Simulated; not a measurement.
LiFeN:

```
CELL_PARAMETERS angstrom
3.10060 0.00000 0.00000
-1.55030 2.68520 0.00000
0.00000 0.00000 4.14534
ATOMIC_POSITIONS crystal
Fe 0.33333 0.66667 0.50000
N 0.00000 0.00000 0.50000
Li 0.00000 0.00000 0.00000
```

The cell comes from a database or a generator and needn't be the stable form of this composition.

Base run:

- Program: an electronic-structure code
- Functional: PBE
- Potentials or basis: built-in PAW
- Cutoff: 420 eV (not typed: the program's choice for these potentials)
- k mesh: 10 × 10 × 7
- Occupations: fermi-dirac, width 0.05 eV
- Spin: collinear spin, ferromagnetic start
- Starting moments: [3.0, 0.0, 0.0] μB
- Hubbard terms: Fe d U = 8 eV

Its results: band gap on the k mesh none (metal or under the smearing width); pressure 38.5 GPa; net moment 3.73 μB per cell; site moments Fe +3.06; N +0.05; Li -0.01 μB.

Question: After a change of settings the same cell gave: band gap on the k mesh none (metal or under the smearing width); pressure 28.9 GPa; net moment 3.45 μB per cell; site moments Fe +2.83; N +0.07; Li -0.01 μB. Which change was it?
A. hubbard terms from Fe d U = 8 eV to Fe d U = 2 eV
B. hubbard terms from Fe d U = 8 eV to Fe d U = 5 eV
C. hubbard terms from Fe d U = 8 eV to none; hubbard projectors from ortho-atomic (the default) to none

Answer: B.

Caveats: the magnetic or orbital state may not be the lowest; the pressure on the cell as given is tens of GPa; a cell with one magnetic atom can't hold antiferromagnetic order, which such compounds often take; the density of states is complete only up to the lowest level of the last band computed.

Run times: 8 timed runs behind this (inputs of 3 atoms) needed 15 to 88 s of wall time each (median 18 s), on 2 threads of Arm Neoverse V2. Launch command: `dft run input.yaml --threads 2 --pin off --max-ram 5632MiB --backend cpu --events-out ev --progress --plain --runs-dir out`. The hosts were shared, and the program was a development build.
